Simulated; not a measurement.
# MgAu: one atom moved over a plane

This session takes MgAu and sets out to map the energy of atom 2 (Au) over a plane.

Method: DFT r2SCAN, scalar-relativistic, plane waves, PAW.

## Step 1: The structure to begin with

Symmetry: Pm-3m, No. 221, cubic system. Conventional cell: a = 3.259 Å, b = 3.259 Å, c = 3.259 Å, α = 90.00°, β = 90.00°, γ = 90.00°. Around Mg (site symmetry m-3m) lie 8 Au at 2.82 Å. Around Au (site symmetry m-3m) lie 8 Mg at 2.82 Å.

Structure file:

```xyz
2
Lattice="3.2590 0.0000 0.0000 0.0000 3.2590 0.0000 0.0000 0.0000 3.2590" Properties=species:S:1:pos:R:3 pbc="T T T"
Mg    1.6295    1.6295    1.6295
Au    0.0000    0.0000    0.0000
```

No relaxation comes first: the listed cell is the starting point.

## Step 2: Zero of energy

Reference values: F = -15091.1369 eV; pressure 1.08 GPa; largest force 0.000 eV/Å; gap on the mesh none (metal). It was computed beforehand with the settings of the runs below.

## Step 3: The scan: one atom moved over a plane

Atom 2 (Au) is moved by p along (0.000, 1.000, 0.000) and q along (0.000, 0.000, 1.000) (Å), all else fixed; its images in the other cells move with it. Points alike by symmetry are run once.

## Step 4: Point p = -0.450, q = -0.450

input.yaml

```yaml
crystal:
  lattice:
    - [3.259, 0.0, 0.0]
    - [0.0, 3.259, 0.0]
    - [0.0, 0.0, 3.259]
  atoms:
    - { symbol: Mg, position: [0.5, 0.5, 0.5] }
    - { symbol: Au, position: [0.0, -0.1380791654, -0.1380791654] }
basis:
  ecutwfc: 500
kpoints:
  mp_grid: { grid: [14, 14, 14] }
hamiltonian:
  xc: r2scan
scf:
  occupations: { method: gaussian, width: 0.15 }
output:
  forces: true
  stress: true
  eigenvalues: true
  write_density: true
  write_potential: true
  elf: true
  volumetric_format: npy
```

The run is started by

```
$ dft run input.yaml --threads 1 --pin off --max-ram 2560MiB --backend cpu --events-out ev --progress --plain --runs-dir out
```

Standard output, cut to the lines that bear on the results:

```text
Warning: RAYON_NUM_THREADS=1 ignored (pool sized by the plan → 1); use --threads N
[...]
Pseudopotentials: kind: paw
Pseudopotential: Mg, paw, valence charge 10, recommended cutoff 500 eV (meta_gga), Mg.paw
Pseudopotential: Au, paw, valence charge 19, recommended cutoff 500 eV (meta_gga), Au.paw
Functional definition: r2SCAN
[...]
Crystal: 2 atoms, lattice volume = 34.614 Å³
Basis set: ecut = 500 eV, 895 PW (Γ), exchange–correlation on 96×96×96 points (64 copies of the dense FFT grid, shifted against one another)
Bands: 19, of which v1, the nominal top of the filled ones, is band 15 counted from 1 (14 counted from 0)
Symmetry: 4 space group operations
Space group: Amm2 (ITA 38), of the structure as read, at distance tolerance 3.3e-5 Å
k-points: 456 of 2744 (time reversal used)
[...]
SCF iter   1: F=—  HF=-15090.200923 eV  |F-HF|=—  |Δ(HF+E_count)|=         —  Δρ=9.96e-3  dr2=3.51e-2  dr2_τ=2.09e-2  ethr=1.77e-3  ⟨swp⟩=4.9  Hψ=37601  notcnv=0
[...]
SCF iter   7: F=-15090.226111 eV  HF=-15090.226111 eV  |F-HF|=1.32e-8  |Δ(HF+E_count)|=   5.20e-7  Δρ=1.01e-5  dr2=5.14e-8  dr2_τ=4.32e-9  ethr=3.45e-10  ⟨swp⟩=11.0  Hψ=61880  notcnv=0
[...]
SCF converged after 7 iterations
Free energy (F): -15090.226111 eV
[...]
E sigma→0 (E₀):  -15090.223298 eV
Entropy (-TS):   -0.005626 eV (-2.813 meV/atom)
Fermi energy:    14.325290 eV
[...]
--- Forces (eV/Å), atoms counted from 1 ---
  atom   1  Mg     0.00000000    -2.53557121    -2.53557121
  atom   2  Au     0.00000000     2.53567262     2.53567262
[...]
--- Stress (GPa, compression-positive) ---
       22.719580      -0.000000       0.000000
       -0.000000      11.908486      11.713389
       -0.000000      11.713389      11.908486
  P = ⅓ Tr σ = 15.5122 GPa (155.122 kbar)
--- Band table (eV; the first three rows and the last of 456) ---
  k-point 0: bands = ["-94.2462", "-64.3864", "-45.1334", "-45.1060", "-45.0211", "-29.5092", "-29.4868", "-29.4729", "4.7164", "7.7471", "7.9208", "9.4701", "9.8116", "9.8138", "19.6562", "20.1617", "20.4503", "23.9911", "24.4009"]
[...]
```

Run time: 56 s. Hardware: 1 thread of Arm Neoverse V2, shared host; peak memory 0.65 GiB.

The maps below are laid out on this run's own conventional cell (a, b, c = 3.259, 4.609, 4.609 Å).

Density in a lattice plane of the grid's cell (edges 3.26 and 4.61 Å, at 0.000 of the third edge), which holds Mg and Au.

Ten even steps from '0' (0.07 e/Å³) to '9' (25.88 e/Å³):
```
3321000000000123
5431000000000134
5431000000000134
4321000000000123
2210000000000012
1100000000000001
0000000000000000
0000000121000000
0000002686200000
0000003898300000
0000002686200000
0000000121000000
0000000000000000
0000000000000000
0000000000000000
0000000000000000
0000000000000000
0000000000000000
0000000000000000
1110000000000011
```
Columns run along the first of these edges and rows up along the second, over one cell in 16 and 20 even steps from the bottom left corner. Atoms in the plane (fractional): Mg at (0.50, 0.50), Au at (0.00, 0.86).

ELF in the same plane.

Values, 12 rows by 8 columns:
```
0.70 0.60 0.44 0.27 0.25 0.27 0.44 0.60
0.78 0.60 0.46 0.32 0.29 0.32 0.46 0.60
0.56 0.52 0.43 0.36 0.23 0.36 0.43 0.52
0.43 0.42 0.38 0.08 0.10 0.08 0.38 0.42
0.41 0.43 0.09 0.34 0.40 0.34 0.09 0.43
0.38 0.27 0.07 0.41 0.17 0.41 0.07 0.27
0.24 0.17 0.03 0.42 0.40 0.42 0.03 0.17
0.18 0.17 0.05 0.05 0.14 0.05 0.05 0.17
0.18 0.19 0.18 0.09 0.05 0.09 0.18 0.19
0.23 0.23 0.23 0.22 0.20 0.22 0.23 0.23
0.34 0.30 0.25 0.23 0.21 0.23 0.25 0.30
0.55 0.50 0.33 0.25 0.22 0.25 0.33 0.50
```
Columns run along the first of these edges and rows up along the second, over one cell in 8 and 12 even steps from the bottom left corner. Atoms in the plane (fractional): Mg at (0.50, 0.50), Au at (0.00, 0.86).

Both are smooth fields of the valence electrons: close to the nuclei they are not physical.

## Step 5: p = -0.450, q = 0.000

Edit input.yaml of step 4 so:

```diff
@@ -7,3 +7,3 @@
     - { symbol: Mg, position: [0.5, 0.5, 0.5] }
-    - { symbol: Au, position: [0.0, -0.1380791654, -0.1380791654] }
+    - { symbol: Au, position: [0.0, -0.1380791654, 0.0] }
 basis:
@@ -20,5 +20 @@
   eigenvalues: true
-  write_density: true
-  write_potential: true
-  elf: true
-  volumetric_format: npy
```

The run is started by

```
$ dft run input.yaml --threads 1 --pin off --max-ram 2560MiB --backend cpu --events-out ev --progress --plain --runs-dir out
```

Standard output, cut to the lines that bear on the results:

```text
[...]
SCF converged after 7 iterations
Free energy (F): -15090.797034 eV
[...]
E sigma→0 (E₀):  -15090.794130 eV
Entropy (-TS):   -0.005809 eV (-2.905 meV/atom)
Fermi energy:    14.312332 eV
[...]
--- Forces (eV/Å), atoms counted from 1 ---
  atom   1  Mg     0.00000000    -1.50991021     0.00000000
  atom   2  Au     0.00000000     1.51008310     0.00000000
[...]
--- Stress (GPa, compression-positive) ---
        9.069050       0.000000       0.000000
        0.000000       3.754433       0.000000
        0.000000       0.000000       9.069050
  P = ⅓ Tr σ = 7.2975 GPa (72.975 kbar)
--- Band table (eV; the first three rows and the last of 288) ---
  k-point 0: bands = ["-94.1590", "-64.4264", "-45.0027", "-45.0027", "-44.9506", "-29.5359", "-29.5214", "-29.5214", "4.6887", "7.9225", "8.0705", "9.7433", "9.9083", "9.9083", "19.9410", "20.0922", "20.0922", "23.9219", "23.9728"]
[...]
```

Wall time 25 s (1 thread of Arm Neoverse V2, shared host); peak memory 0.55 GiB.

## Step 6: Point p = -0.450, q = -0.225

Edit input.yaml of step 5 so:

```diff
@@ -7,3 +7,3 @@
     - { symbol: Mg, position: [0.5, 0.5, 0.5] }
-    - { symbol: Au, position: [0.0, -0.1380791654, 0.0] }
+    - { symbol: Au, position: [0.0, -0.1380791654, -0.0690395827] }
 basis:
```

The run is started by

```
$ dft run input.yaml --threads 1 --pin off --max-ram 2560MiB --backend cpu --events-out ev --progress --plain --runs-dir out
```

Standard output, cut to the lines that bear on the results:

```text
[...]
SCF converged after 7 iterations
Free energy (F): -15090.654634 eV
[...]
E sigma→0 (E₀):  -15090.651739 eV
Entropy (-TS):   -0.005789 eV (-2.895 meV/atom)
Fermi energy:    14.317127 eV
[...]
--- Forces (eV/Å), atoms counted from 1 ---
  atom   1  Mg     0.00000000    -1.76509375    -1.26805623
  atom   2  Au     0.00000000     1.76523966     1.26814214
[...]
--- Stress (GPa, compression-positive) ---
       12.494475       0.000000       0.000000
        0.000000       5.785138       5.993139
        0.000000       5.993139       9.932150
  P = ⅓ Tr σ = 9.4039 GPa (94.039 kbar)
--- Band table (eV; the first three rows and the last of 800) ---
  k-point 0: bands = ["-94.1817", "-64.4131", "-45.0363", "-45.0289", "-44.9700", "-29.5258", "-29.5092", "-29.5064", "4.6969", "7.8833", "8.0225", "9.6652", "9.8827", "9.8894", "19.8113", "20.1123", "20.2445", "23.9864", "24.0904"]
[...]
```

It took 68 s on 1 thread of Arm Neoverse V2, shared host; peak memory 0.9 GiB.

## Step 7: At p = -0.225, q = 0.000

Edit input.yaml of step 6 so:

```diff
@@ -7,3 +7,3 @@
     - { symbol: Mg, position: [0.5, 0.5, 0.5] }
-    - { symbol: Au, position: [0.0, -0.1380791654, -0.0690395827] }
+    - { symbol: Au, position: [0.0, -0.0690395827, 0.0] }
 basis:
```

The run is started by

```
$ dft run input.yaml --threads 1 --pin off --max-ram 2560MiB --backend cpu --events-out ev --progress --plain --runs-dir out
```

Standard output, cut to the lines that bear on the results:

```text
Warning: RAYON_NUM_THREADS=1 ignored (pool sized by the plan → 1); use --threads N
[...]
[... 4 set-up lines as earlier in the session ...]
[...]
Crystal: 2 atoms, lattice volume = 34.614 Å³
Basis set: ecut = 500 eV, 895 PW (Γ), exchange–correlation on 96×96×96 points (64 copies of the dense FFT grid, shifted against one another)
Bands: 19, of which v1, the nominal top of the filled ones, is band 15 counted from 1 (14 counted from 0)
Symmetry: 8 space group operations
Space group: P4mm (ITA 99), of the structure as read, at distance tolerance 3.3e-5 Å
k-points: 288 of 2744 (time reversal used)
[...]
SCF iter   1: F=—  HF=-15091.034667 eV  |F-HF|=—  |Δ(HF+E_count)|=         —  Δρ=1.07e-2  dr2=4.52e-2  dr2_τ=1.34e-2  ethr=1.77e-3  ⟨swp⟩=4.9  Hψ=23176  notcnv=0
[...]
SCF iter   7: F=-15091.052115 eV  HF=-15091.052115 eV  |F-HF|=3.38e-9  |Δ(HF+E_count)|=   1.02e-7  Δρ=7.64e-6  dr2=2.55e-8  dr2_τ=2.83e-9  ethr=3.45e-10  ⟨swp⟩=6.5  Hψ=23137  notcnv=0
[...]
SCF converged after 7 iterations
Free energy (F): -15091.052115 eV
[...]
E sigma→0 (E₀):  -15091.049090 eV
Entropy (-TS):   -0.006048 eV (-3.024 meV/atom)
Fermi energy:    14.298010 eV
[...]
--- Forces (eV/Å), atoms counted from 1 ---
  atom   1  Mg     0.00000000    -0.75474332     0.00000000
  atom   2  Au     0.00000000     0.75489659     0.00000000
[...]
--- Stress (GPa, compression-positive) ---
        3.096156       0.000000       0.000000
        0.000000       1.859360       0.000000
        0.000000       0.000000       3.096156
  P = ⅓ Tr σ = 2.6839 GPa (26.839 kbar)
--- Band table (eV; the first three rows and the last of 288) ---
  k-point 0: bands = ["-94.1033", "-64.4795", "-44.9272", "-44.9272", "-44.9141", "-29.5801", "-29.5760", "-29.5760", "4.6842", "8.0801", "8.1160", "9.9249", "9.9660", "9.9660", "20.0229", "20.0667", "20.0668", "23.7238", "23.7929"]
[...]
```

Run time: 24 s. Hardware: 1 thread of Arm Neoverse V2, shared host; peak memory 0.55 GiB.

## Step 8: At p = -0.225, q = -0.225

Edit input.yaml of step 7 so:

```diff
@@ -7,3 +7,3 @@
     - { symbol: Mg, position: [0.5, 0.5, 0.5] }
-    - { symbol: Au, position: [0.0, -0.0690395827, 0.0] }
+    - { symbol: Au, position: [0.0, -0.0690395827, -0.0690395827] }
 basis:
@@ -20 +20,5 @@
   eigenvalues: true
+  write_density: true
+  write_potential: true
+  elf: true
+  volumetric_format: npy
```

The run is started by

```
$ dft run input.yaml --threads 1 --pin off --max-ram 2560MiB --backend cpu --events-out ev --progress --plain --runs-dir out
```

Standard output, cut to the lines that bear on the results:

```text
Warning: RAYON_NUM_THREADS=1 ignored (pool sized by the plan → 1); use --threads N
[...]
[... 4 set-up lines as earlier in the session ...]
[...]
Crystal: 2 atoms, lattice volume = 34.614 Å³
Basis set: ecut = 500 eV, 895 PW (Γ), exchange–correlation on 96×96×96 points (64 copies of the dense FFT grid, shifted against one another)
Bands: 19, of which v1, the nominal top of the filled ones, is band 15 counted from 1 (14 counted from 0)
[... 2 set-up lines as earlier in the session ...]
k-points: 456 of 2744 (time reversal used)
[...]
SCF iter   1: F=—  HF=-15090.934347 eV  |F-HF|=—  |Δ(HF+E_count)|=         —  Δρ=1.06e-2  dr2=4.37e-2  dr2_τ=1.44e-2  ethr=1.77e-3  ⟨swp⟩=4.9  Hψ=36853  notcnv=0
[...]
SCF iter   7: F=-15090.952950 eV  HF=-15090.952950 eV  |F-HF|=5.13e-10  |Δ(HF+E_count)|=   1.60e-7  Δρ=7.90e-6  dr2=2.72e-8  dr2_τ=3.04e-9  ethr=3.45e-10  ⟨swp⟩=10.9  Hψ=59826  notcnv=0
[...]
SCF converged after 7 iterations
Free energy (F): -15090.952950 eV
[...]
E sigma→0 (E₀):  -15090.949947 eV
Entropy (-TS):   -0.006006 eV (-3.003 meV/atom)
Fermi energy:    14.304483 eV
[...]
--- Forces (eV/Å), atoms counted from 1 ---
  atom   1  Mg     0.00000000    -0.88286025    -0.88286025
  atom   2  Au     0.00000000     0.88295418     0.88295418
[...]
--- Stress (GPa, compression-positive) ---
        5.467636      -0.000000      -0.000000
       -0.000000       3.885081       3.079668
        0.000000       3.079668       3.885081
  P = ⅓ Tr σ = 4.4126 GPa (44.126 kbar)
--- Band table (eV; the first three rows and the last of 456) ---
  k-point 0: bands = ["-94.1238", "-64.4597", "-44.9554", "-44.9529", "-44.9298", "-29.5634", "-29.5560", "-29.5557", "4.6884", "8.0404", "8.0782", "9.8513", "9.9435", "9.9520", "19.9279", "20.0801", "20.1529", "23.8249", "23.8956"]
[...]
```

Wall time 53 s (1 thread of Arm Neoverse V2, shared host); peak memory 0.65 GiB.

Axes a, b and c in the maps are those of this run's conventional cell (a, b, c = 3.259, 4.609, 4.609 Å).

Density in a lattice plane of the grid's cell (edges 3.26 and 4.61 Å, at 0.000 of the third edge), which holds Mg and Au.

Ten even steps from '0' (0.09 e/Å³) to '9' (25.86 e/Å³):
```
5431000000000134
5431000000000134
3321000000000123
2110000000000011
0000000000000000
0000000000000000
0000000000000000
0000000121000000
0000002686200000
0000003898300000
0000002686200000
0000000121000000
0000000000000000
0000000000000000
0000000000000000
0000000000000000
0000000000000000
1000000000000000
2210000000000012
4321000000000123
```
Columns run along the first of these edges and rows up along the second, over one cell in 16 and 20 even steps from the bottom left corner. Atoms in the plane (fractional): Mg at (0.50, 0.50), Au at (0.00, 0.93).

ELF in the same plane.

Values, 12 rows by 8 columns:
```
0.80 0.62 0.47 0.28 0.24 0.28 0.47 0.62
0.60 0.54 0.41 0.33 0.29 0.33 0.41 0.54
0.45 0.42 0.39 0.33 0.20 0.33 0.39 0.42
0.35 0.39 0.28 0.05 0.10 0.05 0.28 0.39
0.38 0.33 0.04 0.38 0.40 0.38 0.04 0.33
0.28 0.17 0.07 0.42 0.17 0.42 0.07 0.17
0.24 0.16 0.03 0.41 0.40 0.41 0.03 0.16
0.25 0.24 0.07 0.04 0.13 0.04 0.07 0.24
0.27 0.28 0.29 0.16 0.09 0.16 0.29 0.28
0.31 0.30 0.30 0.29 0.26 0.29 0.30 0.30
0.52 0.46 0.32 0.27 0.25 0.27 0.32 0.46
0.66 0.58 0.43 0.26 0.23 0.26 0.43 0.58
```
Columns run along the first of these edges and rows up along the second, over one cell in 8 and 12 even steps from the bottom left corner. Atoms in the plane (fractional): Mg at (0.50, 0.50), Au at (0.00, 0.93).

Both are smooth fields of the valence electrons: close to the nuclei they are not physical.

## Step 9: Results of the scan

Energy above the undisturbed cell in eV/cell; points alike by symmetry are filled in, and a dash was not computed:

```csv
p \ q,-0.450,-0.225,0.000,0.225,0.450
-0.450,0.911,0.482,0.340,0.482,0.911
-0.225,0.482,0.184,0.085,0.184,0.482
0.000,0.340,0.085,0.000,0.085,0.340
0.225,0.482,0.184,0.085,0.184,0.482
0.450,0.911,0.482,0.340,0.482,0.911
```

Pressure in GPa:

```
 p \ q  -0.450  -0.225  0.000  0.225  0.450
-0.450    15.5     9.4    7.3    9.4   15.5
-0.225     9.4     4.4    2.7    4.4    9.4
 0.000     7.3     2.7    1.1    2.7    7.3
 0.225     9.4     4.4    2.7    4.4    9.4
 0.450    15.5     9.4    7.3    9.4   15.5
```

## Step 10: Summary of results

| quantity | value |
| --- | --- |
| highest point | 0.911 eV/cell at (p, q) = (-0.450, -0.450) |
| lowest point away from the origin | 0.085 eV/cell at (-0.225, 0.000) |

In words: No computed point lies below the origin. The runs treat Au without spin-orbit coupling.
